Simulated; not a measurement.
# C₅H₅NO₂: a spread of methods and bases, part 2 of 2

Gaussian basis; the settings change from run to run. The steps go on from the part before.

## (7) PBE0/def2-mTZVPP

Options: atoms shaken by 0.15 Å, the search for lower states set to off.

in.yaml reads:

```yaml
crystal:
  periodic: [false, false, false]
  atoms:
    - {symbol: C, position_ang: [-0.635668, -1.972393, -0.814922]}
    - {symbol: N, position_ang: [-0.076688, -0.399084, -0.350834]}
    - {symbol: C, position_ang: [-0.090121, 0.775395, -0.871878]}
    - {symbol: O, position_ang: [-0.226173, 0.812164, -2.325430]}
    - {symbol: C, position_ang: [0.479864, 1.718453, 0.024365]}
    - {symbol: C, position_ang: [0.802793, 1.206014, 1.315839]}
    - {symbol: C, position_ang: [0.048962, 0.007104, 1.118548]}
    - {symbol: O, position_ang: [0.181364, -1.020185, 1.950662]}
    - {symbol: H, position_ang: [-1.711780, -2.015799, -0.722920]}
    - {symbol: H, position_ang: [0.212895, -2.509417, -0.088579]}
    - {symbol: H, position_ang: [-0.261540, -1.803276, -1.746788]}
    - {symbol: H, position_ang: [0.575789, 2.652921, -0.130962]}
    - {symbol: H, position_ang: [0.641060, 1.635852, 2.047160]}
basis:
  gaussian: {orbitals: def2-mTZVPP}
hamiltonian: {xc: {name: PBE0}}
scf: {lower_state_search: off}
output: {forces: true}
```

Launch:

```sh
$ dft run in.yaml --threads 2 --pin off --events-out ev --progress --plain --max-ram 32768MiB --backend cpu
```

Standard output:

```text
Functional definition: PBE0
  name "PBE0"
  cite "Adamo & Barone, J. Chem. Phys. 110, 6158 (1999) doi:10.1063/1.478522"
  cite "Perdew, Burke & Ernzerhof, Phys. Rev. Lett. 77, 3865 (1996) doi:10.1103/PhysRevLett.77.3865"
  parent pbe
  parameter a = 0.25
  parameter kappa = 0.804
  parameter beta = 0.06672455060314922
  exchange = (1 - a)*pbe_x(kappa = kappa, mu = beta*pi^2/3) + a*exact_x
  correlation = pbe_c(beta = beta)
these checks for a lower state are left out or cut short: stability, starts, cluster_reference, orbital_swaps, neighbouring_geometries, increment
1666 factors; their error is unknown
mean field evaluation 1: about -10825.6916 eV, gradient 6.6e1 eV
mean field evaluation 2: about -10802.5151 eV, gradient 1.3e2 eV
mean field evaluation 4: about -10833.5996 eV, gradient 1.3e1 eV
mean field evaluation 8: about -10833.9374 eV, gradient 2.5e-1 eV
mean field evaluation 16: about -10833.9401 eV, gradient 1.8e-3 eV
mean field -10833.94011713 eV, -398.1399557963 hartree, gradient 4.5e-6 eV, S^2 0.000000; 0 other end points of the search recorded, 0 dependent functions left out
the calculation of the forces begins
reference -10833.94014457 eV, -398.1399568045 hartree; 29, 29 occupied and 163, 163 virtual orbitals, 1666 factors
Total energy: -10833.94014457 eV, -398.1399568045 hartree
Atom 0 at    -0.635668    -1.972393    -0.814922 Å, force     4.083453     3.010015     4.839487 eV/Å
Atom 1 at    -0.076688    -0.399084    -0.350834 Å, force    -2.678608    -2.167889     5.377431 eV/Å
Atom 2 at    -0.090121     0.775395    -0.871878 Å, force     0.298184    -0.685204   -11.794804 eV/Å
Atom 3 at    -0.226173     0.812164    -2.325430 Å, force     0.410477     1.116206     7.685388 eV/Å
Atom 4 at     0.479864     1.718453     0.024365 Å, force     1.029179    -3.701461     4.582884 eV/Å
Atom 5 at     0.802793     1.206014     1.315839 Å, force    -2.427456    -6.092320   -17.336283 eV/Å
Atom 6 at     0.048962     0.007104     1.118548 Å, force     4.151252   -10.843044     3.032887 eV/Å
Atom 7 at     0.181364    -1.020185     1.950662 Å, force    -1.978400     4.699714    -3.099411 eV/Å
Atom 8 at    -1.711780    -2.015799    -0.722920 Å, force     0.040376    -0.260730     0.460202 eV/Å
Atom 9 at     0.212895    -2.509417    -0.088579 Å, force    -3.199184     0.774602    -1.947849 eV/Å
Atom 10 at    -0.261540    -1.803276    -1.746788 Å, force     0.638302    -0.537057    -3.142707 eV/Å
Atom 11 at     0.575789     2.652921    -0.130962 Å, force     0.769892     6.709501    -1.952518 eV/Å
Atom 12 at     0.641060     1.635852     2.047160 Å, force    -1.137467     7.977666    13.295295 eV/Å
Dipole moment:    -0.077659     0.033189     0.334047 e Å
Checks for a lower state left out: stability, starts, cluster_reference, orbital_swaps, neighbouring_geometries, increment
```

Wall time 7 s (2 threads of AMD EPYC 7R13, shared host); peak memory 0.54 GiB.

Largest force 18.535 eV/Å, dipole 1.65 D.

## (8) wB97/cc-pVDZ

Options: high accuracy.

in.yaml reads:

```yaml
crystal:
  periodic: [false, false, false]
  atoms:
    - {symbol: C, position_ang: [-0.515131, -1.661068, -0.764795]}
    - {symbol: N, position_ang: [-0.123919, -0.404507, -0.184401]}
    - {symbol: C, position_ang: [-0.083097, 0.799733, -0.867168]}
    - {symbol: O, position_ang: [-0.357985, 0.959501, -2.027088]}
    - {symbol: C, position_ang: [0.371480, 1.823274, 0.123382]}
    - {symbol: C, position_ang: [0.572203, 1.222143, 1.289568]}
    - {symbol: C, position_ang: [0.261557, -0.232143, 1.134595]}
    - {symbol: O, position_ang: [0.329442, -1.098735, 1.965806]}
    - {symbol: H, position_ang: [-1.590399, -1.826861, -0.666427]}
    - {symbol: H, position_ang: [0.013746, -2.462895, -0.251343]}
    - {symbol: H, position_ang: [-0.254760, -1.653836, -1.822356]}
    - {symbol: H, position_ang: [0.494265, 2.862292, -0.144894]}
    - {symbol: H, position_ang: [0.902999, 1.638202, 2.229822]}
basis:
  gaussian: {orbitals: cc-pVDZ}
hamiltonian: {xc: {name: wB97}}
accuracy: high
output: {forces: true}
```

Launched as before.

Standard output:

```text
Functional definition: wB97
  name "wB97"
  cite "Chai & Head-Gordon, J. Chem. Phys. 128, 084106 (2008) doi:10.1063/1.2834918"
  cite "Becke, J. Chem. Phys. 107, 8554 (1997) doi:10.1063/1.475007"
  parameter omega = 0.4/bohr
  parameter cx1 = 1.13116
  parameter cx2 = -2.74915
  parameter cx3 = 12.0900
  parameter cx4 = -5.71642
  parameter css1 = -2.55352
  parameter css2 = 11.8926
  parameter css3 = -26.9452
  parameter css4 = 17.0927
  parameter cos1 = 3.99051
  parameter cos2 = -17.0066
  parameter cos3 = 1.07292
  parameter cos4 = 8.88211
  # The coefficients of nought are those of the uniform gas.
  exchange = spin_sum(e_x_unif_sr(omega)*poly(b97_u_x, 1, cx1, cx2, cx3, cx4)) + exact_x_lr(omega)
  correlation = spin_sum(e_c_pw_same_spin*poly(b97_u_same, 1, css1, css2, css3, css4))
      + integral(e_c_pw_opposite_spin*poly(b97_u_opposite, 1, cos1, cos2, cos3, cos4))
3294 factors; integrals over basis functions are off by at most 3.9e-9 eV
713 factors; integrals over basis functions are off by at most 2.7e-9 eV
mean field evaluation 1: about -10843.3310 eV, gradient 5.7e1 eV
mean field evaluation 2: about -10841.3939 eV, gradient 7.1e1 eV
mean field evaluation 4: about -10849.4223 eV, gradient 3.0e0 eV
mean field evaluation 8: about -10849.4587 eV, gradient 1.9e-1 eV
mean field evaluation 16: about -10849.4588 eV, gradient 4.3e-5 eV
mean field -10849.45883236 eV, -398.7102580617 hartree, gradient 2.6e-8 eV, S^2 0.000000; 0 other end points of the search recorded, 0 dependent functions left out
the calculation of the forces begins
reference -10849.45883146 eV, -398.7102580290 hartree; 29, 29 occupied and 108, 108 virtual orbitals, 3294 factors
Total energy: -10849.45883146 eV, -398.7102580290 hartree
Atom 0 at    -0.515131    -1.661068    -0.764795 Å, force    -0.025923     0.017641     0.013245 eV/Å
Atom 1 at    -0.123919    -0.404507    -0.184401 Å, force    -0.018699    -0.069561    -0.032507 eV/Å
Atom 2 at    -0.083097     0.799733    -0.867168 Å, force     0.018897    -0.013865     0.079267 eV/Å
Atom 3 at    -0.357985     0.959501    -2.027088 Å, force    -0.147656     0.054102    -0.616192 eV/Å
Atom 4 at     0.371480     1.823274     0.123382 Å, force     0.018370     0.118051    -0.001630 eV/Å
Atom 5 at     0.572203     1.222143     1.289568 Å, force     0.034671     0.070740     0.089874 eV/Å
Atom 6 at     0.261557    -0.232143     1.134595 Å, force    -0.005974     0.057732    -0.058986 eV/Å
Atom 7 at     0.329442    -1.098735     1.965806 Å, force     0.030657    -0.478812     0.417507 eV/Å
Atom 8 at    -1.590399    -1.826861    -0.666427 Å, force    -0.333304    -0.061315     0.025388 eV/Å
Atom 9 at     0.013746    -2.462895    -0.251343 Å, force     0.173315    -0.258491     0.177662 eV/Å
Atom 10 at    -0.254760    -1.653836    -1.822356 Å, force     0.083433     0.012250    -0.348253 eV/Å
Atom 11 at     0.494265     2.862292    -0.144894 Å, force     0.046430     0.394475    -0.102927 eV/Å
Atom 12 at     0.902999     1.638202     2.229822 Å, force     0.125784     0.157053     0.357552 eV/Å
Dipole moment:     0.064277     0.199609     0.091859 e Å
```

Run time: 35 s. Hardware: 2 threads of AMD EPYC 7R13, shared host; peak memory 0.92 GiB.

Largest force 0.636 eV/Å, dipole 1.10 D.

## (9) wB97X-V/ANO-RCC-VTZP

Options: density fitting with def2-universal-jkfit, a grid of angular degree 23.

Edit in.yaml of step 8 so:

```diff
@@ -17,5 +17,4 @@
 basis:
-  gaussian: {orbitals: cc-pVDZ}
-hamiltonian: {xc: {name: wB97}}
-accuracy: high
+  gaussian: {orbitals: ANO-RCC-VTZP, fitting: {mean_field: def2-universal-jkfit}, final_grid: {core_spheres: 8, valence_spheres: 7, degree: 23}}
+hamiltonian: {xc: {name: wB97X-V}}
 output: {forces: true}
```

Launch:

```sh
$ dft run in.yaml --threads 2 --pin off --events-out ev --progress --plain --max-ram 32768MiB --backend cuda --devices 0, --max-vram 18GiB
```

Standard output:

```text
Functional definition: wB97X-V
  name "wB97X-V"
  cite "Mardirossian & Head-Gordon, Phys. Chem. Chem. Phys. 16, 9904 (2014) doi:10.1039/C3CP54374A"
  cite "Becke, J. Chem. Phys. 107, 8554 (1997) doi:10.1063/1.475007"
  cite "Vydrov & Van Voorhis, J. Chem. Phys. 133, 244103 (2010) doi:10.1063/1.3521275"
  parameter omega = 0.3/bohr
  parameter cx = 0.167
  parameter cx1 = 0.603
  parameter cx2 = 1.194
  parameter css0 = 0.556
  parameter css1 = -0.257
  parameter cos0 = 1.219
  parameter cos1 = -1.850
  parameter b = 6.0
  parameter c = 0.01
  exchange = spin_sum(e_x_unif_sr(omega)*poly(b97_u_x, 1 - cx, cx1, cx2)) + cx*exact_x_sr(omega) + exact_x_lr(omega)
  correlation = spin_sum(e_c_pw_same_spin*poly(b97_u_same, css0, css1))
      + integral(e_c_pw_opposite_spin*poly(b97_u_opposite, cos0, cos1)) + vv10(b, c)
696 factors; integrals over basis functions are off by at most 5.0e-1 eV
696 factors; integrals over basis functions are off by at most 2.0e-4 eV
mean field evaluation 1: about -10850.6756 eV, gradient 6.3e1 eV
mean field evaluation 2: about -10849.4576 eV, gradient 7.3e1 eV
mean field evaluation 4: about -10857.5430 eV, gradient 3.4e0 eV
mean field evaluation 8: about -10857.5817 eV, gradient 6.4e-2 eV
mean field evaluation 16: about -10857.5817 eV, gradient 1.9e-5 eV
mean field -10857.58167855 eV, -399.0087671534 hartree, gradient 1.9e-5 eV, S^2 0.000000; 0 other end points of the search recorded, 0 dependent functions left out
the calculation of the forces begins
reference -10857.58167538 eV, -399.0087670371 hartree; 29, 29 occupied and 281, 281 virtual orbitals, 696 factors
Total energy: -10857.58167538 eV, -399.0087670371 hartree
Relativity: scalar
Atom 0 at    -0.515131    -1.661068    -0.764795 Å, force    -0.108190    -0.293708    -0.132880 eV/Å
Atom 1 at    -0.123919    -0.404507    -0.184401 Å, force     0.016974     0.039282     0.017388 eV/Å
Atom 2 at    -0.083097     0.799733    -0.867168 Å, force    -0.040066    -0.018745    -0.144765 eV/Å
Atom 3 at    -0.357985     0.959501    -2.027088 Å, force    -0.034057     0.016854    -0.120055 eV/Å
Atom 4 at     0.371480     1.823274     0.123382 Å, force     0.087577     0.188836     0.196654 eV/Å
Atom 5 at     0.572203     1.222143     1.289568 Å, force     0.057753     0.279774     0.019915 eV/Å
Atom 6 at     0.261557    -0.232143     1.134595 Å, force    -0.003366    -0.131566     0.074775 eV/Å
Atom 7 at     0.329442    -1.098735     1.965806 Å, force     0.002057    -0.090281     0.087720 eV/Å
Atom 8 at    -1.590399    -1.826861    -0.666427 Å, force    -0.005929     0.005694     0.003942 eV/Å
Atom 9 at     0.013746    -2.462895    -0.251343 Å, force     0.011271    -0.009609    -0.003748 eV/Å
Atom 10 at    -0.254760    -1.653836    -1.822356 Å, force     0.010467    -0.007095    -0.008569 eV/Å
Atom 11 at     0.494265     2.862292    -0.144894 Å, force     0.002197     0.011845     0.001836 eV/Å
Atom 12 at     0.902999     1.638202     2.229822 Å, force     0.003312     0.008720     0.007787 eV/Å
Dipole moment:     0.072976     0.227571     0.104790 e Å
```

Wall time 12 s (1 × H100 (card shared with other runs) with 2 threads of AMD EPYC 7R13, shared host); peak host memory 1.2 GiB.

Largest force 0.340 eV/Å, dipole 1.25 D.

## (10) B3LYP/def2-SVPD

This run has density fitting with cc-pVTZ-jkfit, D3(BJ) with three-body dispersion.

Edit in.yaml of step 9 so:

```diff
@@ -17,4 +17,4 @@
 basis:
-  gaussian: {orbitals: ANO-RCC-VTZP, fitting: {mean_field: def2-universal-jkfit}, final_grid: {core_spheres: 8, valence_spheres: 7, degree: 23}}
-hamiltonian: {xc: {name: wB97X-V}}
+  gaussian: {orbitals: def2-SVPD, fitting: {mean_field: cc-pVTZ-jkfit}}
+hamiltonian: {xc: {name: B3LYP}, dispersion: d3bjatm}
 output: {forces: true}
```

Launch:

```sh
$ dft run in.yaml --threads 2 --pin off --events-out ev --progress --plain --max-ram 32768MiB --backend cpu
```

Standard output:

```text
Functional definition: B3LYP
  name "B3LYP"
  cite "Stephens, Devlin, Chabalowski & Frisch, J. Phys. Chem. 98, 11623 (1994) doi:10.1021/j100096a001"
  cite "Becke, Phys. Rev. A 38, 3098 (1988) doi:10.1103/PhysRevA.38.3098"
  cite "Lee, Yang & Parr, Phys. Rev. B 37, 785 (1988) doi:10.1103/PhysRevB.37.785"
  cite "Vosko, Wilk & Nusair, Can. J. Phys. 58, 1200 (1980) doi:10.1139/p80-159"
  parameter a0 = 0.2
  parameter ax = 0.72
  parameter ac = 0.81
  exchange = (1 - a0 - ax)*slater_x + ax*b88_x + a0*exact_x
  correlation = (1 - ac)*vwn_rpa_c + ac*lyp_c
782 factors; integrals over basis functions are off by at most 1.7e-1 eV
mean field evaluation 1: about -10832.9717 eV, gradient 7.3e1 eV
mean field evaluation 2: about -10817.7824 eV, gradient 1.2e2 eV
mean field evaluation 4: about -10843.1451 eV, gradient 5.3e0 eV
mean field evaluation 8: about -10843.2110 eV, gradient 3.8e-1 eV
mean field evaluation 16: about -10843.2113 eV, gradient 6.2e-5 eV
mean field -10843.21132719 eV, -398.4806664816 hartree, gradient 6.2e-5 eV, S^2 0.000000; 0 other end points of the search recorded, 0 dependent functions left out
the calculation of the forces begins
reference -10843.21162801 eV, -398.4806775367 hartree; 29, 29 occupied and 177, 177 virtual orbitals, 782 factors
Total energy: -10843.77514583 eV, -398.5013864345 hartree
Atom 0 at    -0.515131    -1.661068    -0.764795 Å, force     0.005111    -0.082733    -0.043399 eV/Å
Atom 1 at    -0.123919    -0.404507    -0.184401 Å, force    -0.041930    -0.150218    -0.070163 eV/Å
Atom 2 at    -0.083097     0.799733    -0.867168 Å, force     0.066428     0.081487     0.206324 eV/Å
Atom 3 at    -0.357985     0.959501    -2.027088 Å, force    -0.167853     0.100013    -0.693741 eV/Å
Atom 4 at     0.371480     1.823274     0.123382 Å, force    -0.037204     0.305882    -0.345856 eV/Å
Atom 5 at     0.572203     1.222143     1.289568 Å, force     0.098894    -0.100045     0.441366 eV/Å
Atom 6 at     0.261557    -0.232143     1.134595 Å, force     0.018708     0.221597    -0.064736 eV/Å
Atom 7 at     0.329442    -1.098735     1.965806 Å, force     0.038252    -0.516164     0.501514 eV/Å
Atom 8 at    -1.590399    -1.826861    -0.666427 Å, force    -0.234924    -0.041634     0.018629 eV/Å
Atom 9 at     0.013746    -2.462895    -0.251343 Å, force     0.096727    -0.175692     0.098890 eV/Å
Atom 10 at    -0.254760    -1.653836    -1.822356 Å, force     0.042370    -0.011776    -0.219290 eV/Å
Atom 11 at     0.494265     2.862292    -0.144894 Å, force     0.032416     0.260284    -0.061460 eV/Å
Atom 12 at     0.902999     1.638202     2.229822 Å, force     0.083005     0.108999     0.231920 eV/Å
Dipole moment:     0.067036     0.211804     0.097683 e Å
```

It took 6 s on 2 threads of AMD EPYC 7R13, shared host; peak memory 0.39 GiB.

Largest force 0.721 eV/Å, dipole 1.17 D.

## (11) The runs in one table

| level | charge | multiplicity | geometry | functions | energy (eV) | time |
| --- | --- | --- | --- | --- | --- | --- |
| B97M-V/aug-cc-pVDZ | 1 | 2 | shaken | 229 | -10827.700 | 5.4 min |
| PBEsol/ANO-RCC-VTZP | 0 | 1 | shaken | 310 | -10802.085 | 10 s |
| CAM-B3LYP/cc-pVDZ | 0 | 1 | shaken | 137 | -10834.800 | 6 s |
| BHLYP/aug-cc-pVDZ | 0 | 3 | relaxed | 229 | -10842.241 | 1.7 min |
| CAM-B3LYP/def2-TZVPP | 1 | 2 | relaxed | 318 | -10839.988 | 52 s |
| PBE0/def2-mTZVPP | 0 | 1 | shaken | 192 | -10833.940 | 7 s |
| wB97/cc-pVDZ | 0 | 1 | relaxed | 137 | -10849.459 | 35 s |
| wB97X-V/ANO-RCC-VTZP | 0 | 1 | relaxed | 310 | -10857.582 | 12 s |
| B3LYP/def2-SVPD | 0 | 1 | relaxed | 206 | -10843.775 | 6 s |

## (12) Outcome

The summary covers parts 1 to 2.

| quantity | value |
| --- | --- |
| runs | 9 |
| quickest | B3LYP/def2-SVPD, 6 s |
| slowest | B97M-V/aug-cc-pVDZ, 5.4 min |
| spread of total energies, same state and geometry | 13.8 eV |
| dipole, same state and geometry | 1.10 to 1.25 D |

B97M-V/aug-cc-pVDZ took 54 times as long as B3LYP/def2-SVPD. The jobs differ in tasks and options as well as level. Total energies at one charge and spin differ by 14 eV between levels, so only differences within one level mean anything. At the PBE0-D4/def2-TZVP geometry and in the same state, runs without warnings or point charges leave forces up to 0.72 eV/Å (B3LYP/def2-SVPD), against 32.5 eV/Å where the atoms were moved. At that geometry and state the dipole changes by 14 % between the lowest and highest value.
